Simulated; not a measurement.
# GePH (singlet): correlated methods under varied settings

What do other methods and options give for GePH (singlet) at this geometry, and how long do they take?

Program: an electronic-structure code, Gaussian basis. Level of theory: the settings change from run to run. These are calculated values, not measurements.

8 further runs of the same task are left out: 4 that didn't finish, 4 set aside as unsound or not needed.

### Step 1. What is computed

The geometry is a PBE0/def2-TZVP stationary point (not a proven minimum). No spin-orbit coupling is included. The filled d shell of Ge may be among the frozen orbitals whatever the setting's name suggests; the logs give the count.

3 atoms, charge 0, spin multiplicity 1.

Atoms are counted from 1 here; the program's logs count them from 0.

Bond lengths: Ge1–P2 1.995 Å, Ge1–H3 1.522 Å. Angles: P2–Ge1–H3 180.0°.

### Step 2. MP2 on RHF/def2-mTZVP

Contents of in.yaml:

```yaml
crystal:
  periodic: [false, false, false]
  atoms:
    - {symbol: Ge, position_ang: [0.000000, 0.000000, 0.157800]}
    - {symbol: P, position_ang: [0.000000, 0.000000, -1.837300]}
    - {symbol: H, position_ang: [0.000000, 0.000000, 1.679500]}
basis:
  gaussian: {orbitals: def2-mTZVP}
magnetization: {spin_polarized: false}
hamiltonian: {pseudopotentials: {relativity: scalar}}
correlation: {method: mp2, electrons: outside_noble_gas}
```

The run is started by

```console
$ dft run in.yaml --threads 1 --pin off --events-out ev --progress --plain --max-ram 2393MiB
```

The log of the run:

```text
Functional definition: HF
  name "HF"
  cite "Fock, Z. Phys. 61, 126 (1930) doi:10.1007/BF01340294"
  parent pbe
  exchange = exact_x
  correlation = 0
546 factors; integrals over basis functions are off by at most 9.2e-4 eV
mean field evaluation 1: about -66245.0140 eV, gradient 1.8e1 eV
mean field evaluation 2: about -66245.0149 eV, gradient 1.8e1 eV
mean field evaluation 4: about -66246.4334 eV, gradient 2.1e0 eV
mean field evaluation 8: about -66246.4618 eV, gradient 1.3e-3 eV
mean field -66246.46180418 eV, -2434.5125678389 hartree, gradient 2.8e-6 eV, S^2 0.000000; 0 other end points of the search recorded, 0 dependent functions left out; unrestricted orbitals would lower it
mean field evaluation 16: about -66246.6840 eV, gradient 8.2e-2 eV
19 core orbitals not correlated: weight in the atoms' cores, before any rotation towards them, 0.998 or more for the frozen orbitals, at most 0.001 for the correlated occupied ones
reference -66246.46180418 eV, -2434.5125678389 hartree; 5, 5 occupied and 37, 37 virtual orbitals, 546 factors
second order -5.54050553 eV of doubles, -0.00000000 eV of singles
Total energy: -66252.00230971 eV, -2434.7161776618 hartree
Relativity: scalar
```

Wall time 1.5 s (1 thread of AMD EPYC, shared host).

### Step 3. CCSD on RHF/def2-SVP

Edit in.yaml of step 2 so:

```diff
@@ -7,5 +7,4 @@
 basis:
-  gaussian: {orbitals: def2-mTZVP}
+  gaussian: {orbitals: def2-SVP}
 magnetization: {spin_polarized: false}
-hamiltonian: {pseudopotentials: {relativity: scalar}}
-correlation: {method: mp2, electrons: outside_noble_gas}
+correlation: {method: ccsd, electrons: all}
```

Launched as before.

The log of the run, shortened:

```text
Functional definition: HF
  name "HF"
  cite "Fock, Z. Phys. 61, 126 (1930) doi:10.1007/BF01340294"
  parent pbe
[...]
525 factors; integrals over basis functions are off by at most 1.3e-3 eV
[...]
mean field -65749.40364125 eV, -2416.2460172694 hartree, gradient 2.1e-6 eV, S^2 0.000000; 0 other end points of the search recorded, 0 dependent functions left out; unrestricted orbitals would lower it
reference -65749.40364125 eV, -2416.2460172694 hartree; 24, 24 occupied and 31, 31 virtual orbitals, 525 factors
second order -10.67813529 eV of doubles, -0.00000000 eV of singles
cycle   1  -10.10546174 eV  change    5.7e-1 eV  update   1.2e-1
[...]
cycle   9  -10.66723902 eV  change   -2.6e-5 eV  update   2.2e-5
Total energy: -65760.07088027 eV, -2416.6380310728 hartree
```

Run time: 2.6 s. Hardware: 1 thread of AMD EPYC, shared host.

From the report: correlation -10.6672 eV; T1 0.011; largest double amplitude 0.13.

### Step 4. CCSD on UHF/cc-pVDZ

Edit in.yaml of step 3 so:

```diff
@@ -7,4 +7,5 @@
 basis:
-  gaussian: {orbitals: def2-SVP}
-magnetization: {spin_polarized: false}
-correlation: {method: ccsd, electrons: all}
+  gaussian: {orbitals: cc-pVDZ, fitting: {mean_field: def2-universal-jkfit}}
+magnetization: {spin_polarized: true, initial_magnetization: 0}
+correlation: {method: ccsd, electrons: valence}
+accuracy: high
```

Launched as before.

The log of the run, shortened:

```text
Functional definition: HF
  name "HF"
  cite "Fock, Z. Phys. 61, 126 (1930) doi:10.1007/BF01340294"
  parent pbe
[...]
412 factors; integrals over basis functions are off by at most 3.5e-1 eV
[...]
mean field -65758.91678647 eV, -2416.5956189081 hartree, gradient 1.8e-8 eV, S^2 0.719625; 5 other end points of the search recorded, 0 dependent functions left out
determinant -65758.91678647 eV, -2416.5956189081 hartree, with singles and doubles -65765.39374749 eV, -2416.8336428354 hartree
determinant -65756.27825463 eV, -2416.4986546513 hartree, with singles and doubles -65762.02683862 eV, -2416.7099112166 hartree
determinant -65758.71246122 eV, -2416.5881100937 hartree, with singles and doubles -65765.44094261 eV, -2416.8353772241 hartree
14 core orbitals not correlated: weight in the atoms' cores, before any rotation towards them, 1.000 or more for the frozen orbitals, at most 0.000 for the correlated occupied ones
reference -65758.91678647 eV, -2416.5956189081 hartree; 10, 10 occupied and 26, 26 virtual orbitals, 412 factors
second order -5.24865940 eV of doubles, -0.00000000 eV of singles
cycle   1  -6.47775691 eV  change   -8.0e-4 eV  update   4.0e-3
[...]
cycle  21  -6.48669584 eV  change   8.6e-10 eV  update  8.6e-10
Total energy: -65765.40348231 eV, -2416.8340005835 hartree
```

Wall time 13 s (1 thread of AMD EPYC, shared host).

From the report: ⟨S²⟩ of the determinant 0.720 (pure singlet: 0.00); correlation -6.4867 eV; T1 0.069; largest double amplitude 0.14. The determinant is far from a pure spin state, so its energy mixes those of several spin states (harmless only where they are near-degenerate, as at dissociation).

### Step 5. BCCD(T) on RHF/def2-mTZVP

Contents of in.yaml:

```yaml
crystal:
  periodic: [false, false, false]
  atoms:
    - {symbol: Ge, position_ang: [0.000000, 0.000000, 0.157800]}
    - {symbol: P, position_ang: [0.000000, 0.000000, -1.837300]}
    - {symbol: H, position_ang: [0.000000, 0.000000, 1.679500]}
basis:
  gaussian: {orbitals: def2-mTZVP}
magnetization: {spin_polarized: false}
hamiltonian: {pseudopotentials: {relativity: scalar}}
correlation: {method: bccd_t, electrons: outside_noble_gas}
accuracy: high
output: {forces: true}
```

Same command.

The log of the run, shortened:

```text
Functional definition: HF
  name "HF"
  cite "Fock, Z. Phys. 61, 126 (1930) doi:10.1007/BF01340294"
  parent pbe
[...]
979 factors; integrals over basis functions are off by at most 4.2e-9 eV
[...]
mean field -66246.46191006 eV, -2434.5125717301 hartree, gradient 7.2e-8 eV, S^2 0.000000; 0 other end points of the search recorded, 0 dependent functions left out; unrestricted orbitals would lower it
19 core orbitals not correlated: weight in the atoms' cores, before any rotation towards them, 0.998 or more for the frozen orbitals, at most 0.001 for the correlated occupied ones
reference -66246.46191006 eV, -2434.5125717301 hartree; 5, 5 occupied and 37, 37 virtual orbitals, 979 factors
second order -5.54050359 eV of doubles, -0.00000000 eV of singles
cycle   1  -5.67500656 eV  change   -1.3e-1 eV  update   1.1e-1
[...]
cycle  22  -6.01922361 eV  change  -8.5e-10 eV  update   1.2e-9
perturbative correction -0.40634579 eV, -0.0149329324 hartree
[...]
Total energy: -66252.88747946 eV, -2434.7487070500 hartree
Relativity: scalar
Atom 0 at     0.000000     0.000000     0.157800 Å, force    -0.000000    -0.000000     0.730972 eV/Å
Atom 1 at     0.000000     0.000000    -1.837300 Å, force     0.000000     0.000000    -1.005444 eV/Å
Atom 2 at     0.000000     0.000000     1.679500 Å, force     0.000000     0.000000     0.274472 eV/Å
Dipole moment:    -0.000000    -0.000000     0.419418 e Å
```

Run time: 9.5 s. Hardware: 1 thread of AMD EPYC, shared host.

From the report: correlation -6.4256 eV; largest double amplitude 0.13.

### Step 6. CCSD on RHF/def2-mTZVP

Edit in.yaml of step 5 so:

```diff
@@ -9,5 +9,3 @@
 magnetization: {spin_polarized: false}
-hamiltonian: {pseudopotentials: {relativity: scalar}}
-correlation: {method: bccd_t, electrons: outside_noble_gas}
-accuracy: high
-output: {forces: true}
+hamiltonian: {pseudopotentials: {relativity: none}}
+correlation: {method: ccsd, electrons: valence}
```

Launched as before.

The log of the run, shortened:

```text
Functional definition: HF
  name "HF"
  cite "Fock, Z. Phys. 61, 126 (1930) doi:10.1007/BF01340294"
  parent pbe
[...]
548 factors; integrals over basis functions are off by at most 9.2e-4 eV
[...]
mean field -65759.39766833 eV, -2416.6132909907 hartree, gradient 2.4e-6 eV, S^2 0.000000; 0 other end points of the search recorded, 0 dependent functions left out; unrestricted orbitals would lower it
14 core orbitals not correlated: weight in the atoms' cores, before any rotation towards them, 1.000 or more for the frozen orbitals, at most 0.000 for the correlated occupied ones
reference -65759.39766833 eV, -2416.6132909907 hartree; 10, 10 occupied and 37, 37 virtual orbitals, 548 factors
second order -8.86592044 eV of doubles, -0.00000000 eV of singles
cycle   1  -8.62107558 eV  change    2.4e-1 eV  update   1.2e-1
[...]
cycle  10  -9.14864992 eV  change    7.6e-6 eV  update   7.5e-6
Total energy: -65768.54631826 eV, -2416.9494976740 hartree
```

Run time: 2.1 s. Hardware: 1 thread of AMD EPYC, shared host.

From the report: correlation -9.1486 eV; T1 0.019; largest double amplitude 0.13.

### Step 7. NEVPT4(SD)(12,7)/STO-3G

Contents of in.yaml:

```yaml
crystal:
  periodic: [false, false, false]
  atoms:
    - {symbol: Ge, position_ang: [0.000000, 0.000000, 0.157800]}
    - {symbol: P, position_ang: [0.000000, 0.000000, -1.837300]}
    - {symbol: H, position_ang: [0.000000, 0.000000, 1.679500]}
basis:
  gaussian: {orbitals: STO-3G}
correlation: {method: fic_nevpt4_sd, electrons: valence, active_space: {window: {electrons: 12, orbitals: 7}, states: [{multiplicity: 1, weights: [0.5, 0.5, 1, 0.5]}]}}
accuracy: high
```

Launched as before.

The log of the run, shortened:

```text
Functional definition: HF
  name "HF"
  cite "Fock, Z. Phys. 61, 126 (1930) doi:10.1007/BF01340294"
  parent pbe
[...]
401 factors; integrals over basis functions are off by at most 3.3e-9 eV
[...]
mean field -65011.74206730 eV, -2389.1374544319 hartree, gradient 2.7e-8 eV, S^2 0.000000; 6 other end points of the search recorded, 0 dependent functions left out; unrestricted orbitals would lower it
reference -65011.74206730 eV, -2389.1374544319 hartree; 24, 24 occupied and 4, 4 virtual orbitals, 401 factors
state -65012.75249893 eV, -2389.1745871094 hartree
state -65008.49864113 eV, -2389.0182607186 hartree
state -65005.21337974 eV, -2388.8975295891 hartree
state -65004.17337066 eV, -2388.8593099604 hartree
state -65012.75249893 eV, -2389.1745871094 hartree; corrected -65015.59943796 eV, -2389.2792101889 hartree
state -65008.49864113 eV, -2389.0182607186 hartree; corrected -65010.42482773 eV, -2389.0890467704 hartree
state -65005.21337974 eV, -2388.8975295891 hartree; corrected -65008.09509344 eV, -2389.0034306143 hartree
state -65004.17337066 eV, -2388.8593099604 hartree; corrected -65005.54029456 eV, -2388.9095434873 hartree
WARN: 1 active orbitals are nearly empty or full. The corrections depend on them more than the energy does, and are more stable in an active space without them
Total energy: -65009.55094942 eV, -2389.0569323350 hartree
```

Run time: 7.5 s. Hardware: 1 thread of AMD EPYC, shared host.

From the report: 17 determinants; active occupations (of the averaged states) 2.00, 2.00, 1.99, 1.95, 1.61, 1.41, 1.05. The report marks this result as in doubt.

### Step 8. CCSD on UHF/def2-SVP

Contents of in.yaml:

```yaml
crystal:
  periodic: [false, false, false]
  atoms:
    - {symbol: Ge, position_ang: [0.000000, 0.000000, 0.157800]}
    - {symbol: P, position_ang: [0.000000, 0.000000, -1.837300]}
    - {symbol: H, position_ang: [0.000000, 0.000000, 1.679500]}
basis:
  gaussian: {orbitals: def2-SVP}
magnetization: {spin_polarized: true, initial_magnetization: 0}
correlation: {method: ccsd, electrons: valence}
```

Launched as before.

The log of the run, shortened:

```text
Functional definition: HF
  name "HF"
  cite "Fock, Z. Phys. 61, 126 (1930) doi:10.1007/BF01340294"
  parent pbe
[...]
525 factors; integrals over basis functions are off by at most 1.3e-3 eV
[...]
mean field -65749.61569414 eV, -2416.2538100696 hartree, gradient 2.8e-6 eV, S^2 0.728598; 4 other end points of the search recorded, 0 dependent functions left out
determinant -65749.61569414 eV, -2416.2538100696 hartree, with singles and doubles -65758.93030101 eV, -2416.5961155584 hartree
determinant -65746.93107960 eV, -2416.1551523050 hartree, with singles and doubles -65755.52424967 eV, -2416.4709454802 hartree
determinant -65749.40364125 eV, -2416.2460172693 hartree, with singles and doubles -65758.97413380 eV, -2416.5977263835 hartree
14 core orbitals not correlated: weight in the atoms' cores, before any rotation towards them, 1.000 or more for the frozen orbitals, at most 0.000 for the correlated occupied ones
reference -65749.61569414 eV, -2416.2538100696 hartree; 10, 10 occupied and 31, 31 virtual orbitals, 525 factors
second order -8.39486562 eV of doubles, -0.00000000 eV of singles
cycle   1  -9.31188018 eV  change    2.7e-3 eV  update   3.8e-3
[...]
cycle   8  -9.31976552 eV  change   -1.7e-5 eV  update   1.7e-5
Total energy: -65758.93545966 eV, -2416.5963051353 hartree
```

It took 13 s on 1 thread of AMD EPYC, shared host.

From the report: ⟨S²⟩ of the determinant 0.729 (pure singlet: 0.00); correlation -9.3198 eV; T1 0.069; largest double amplitude 0.14. The determinant is far from a pure spin state, so its energy mixes those of several spin states (harmless only where they are near-degenerate, as at dissociation).

### Step 9. CCSD on RHF/cc-pVTZ

Contents of in.yaml:

```yaml
crystal:
  periodic: [false, false, false]
  atoms:
    - {symbol: Ge, position_ang: [0.000000, 0.000000, 0.157800]}
    - {symbol: P, position_ang: [0.000000, 0.000000, -1.837300]}
    - {symbol: H, position_ang: [0.000000, 0.000000, 1.679500]}
basis:
  gaussian: {orbitals: cc-pVTZ}
magnetization: {spin_polarized: false}
correlation: {method: ccsd, electrons: outside_noble_gas}
output: {forces: true}
```

Same command.

The log of the run, shortened:

```text
Functional definition: HF
  name "HF"
  cite "Fock, Z. Phys. 61, 126 (1930) doi:10.1007/BF01340294"
  parent pbe
[...]
558 factors; integrals over basis functions are off by at most 1.0e-3 eV
[...]
mean field -65760.97872374 eV, -2416.6713937053 hartree, gradient 2.1e-6 eV, S^2 0.000000; 0 other end points of the search recorded, 0 dependent functions left out; unrestricted orbitals would lower it
19 core orbitals not correlated: weight in the atoms' cores, before any rotation towards them, 0.999 or more for the frozen orbitals, at most 0.001 for the correlated occupied ones
reference -65760.97872374 eV, -2416.6713937053 hartree; 5, 5 occupied and 67, 67 virtual orbitals, 558 factors
second order -6.91552448 eV of doubles, -0.00000000 eV of singles
cycle   1  -7.02849230 eV  change   -1.1e-1 eV  update   1.0e-1
[...]
cycle  12  -7.40032162 eV  change    1.8e-6 eV  update   1.0e-6
[...]
Total energy: -65768.37904536 eV, -2416.9433505085 hartree
Atom 0 at     0.000000     0.000000     0.157800 Å, force     0.000000     0.000000     0.735418 eV/Å
Atom 1 at     0.000000     0.000000    -1.837300 Å, force     0.000000     0.000000    -0.838894 eV/Å
Atom 2 at     0.000000     0.000000     1.679500 Å, force    -0.000000    -0.000000     0.103477 eV/Å
Dipole moment:     0.000000    -0.000000     0.498350 e Å
```

It took 7.5 s on 1 thread of AMD EPYC, shared host.

From the report: correlation -7.4003 eV; T1 0.021; largest double amplitude 0.11.

### Step 10. The runs in one table

 † marks a result that the program doubts.

| level | correlated | functions | energy (eV) | time |
| --- | --- | --- | --- | --- |
| MP2 on RHF/def2-mTZVP (relativity set) | outside noble gas | 61 | -66252.0023 | 1.5 s |
| CCSD on RHF/def2-SVP | all | 55 | -65760.0709 | 2.6 s |
| CCSD on UHF/cc-pVDZ | valence | 50 | -65765.4035 | 13 s |
| BCCD(T) on RHF/def2-mTZVP (relativity set) | outside noble gas | 61 | -66252.8875 | 9.5 s |
| CCSD on RHF/def2-mTZVP | valence | 61 | -65768.5463 | 2.1 s |
| NEVPT4(SD)(12,7)/STO-3G (mean of several states) † | valence | 28 | -65009.5509 | 7.5 s |
| CCSD on UHF/def2-SVP | valence | 55 | -65758.9355 | 13 s |
| CCSD on RHF/cc-pVTZ | outside noble gas | 91 | -65768.3790 | 7.5 s |

### Step 11. Outcome

| quantity | value |
| --- | --- |
| runs | 8 |
| quickest | MP2 on RHF/def2-mTZVP (relativity set), 1.5 s |
| slowest | CCSD on UHF/def2-SVP, 13 s |

What this shows: Total energies in different bases, with other cores or another treatment of relativity can't be set against each other. CCSD on UHF/def2-SVP took 9 times as long as MP2 on RHF/def2-mTZVP (relativity set); the jobs differ in more than the method.
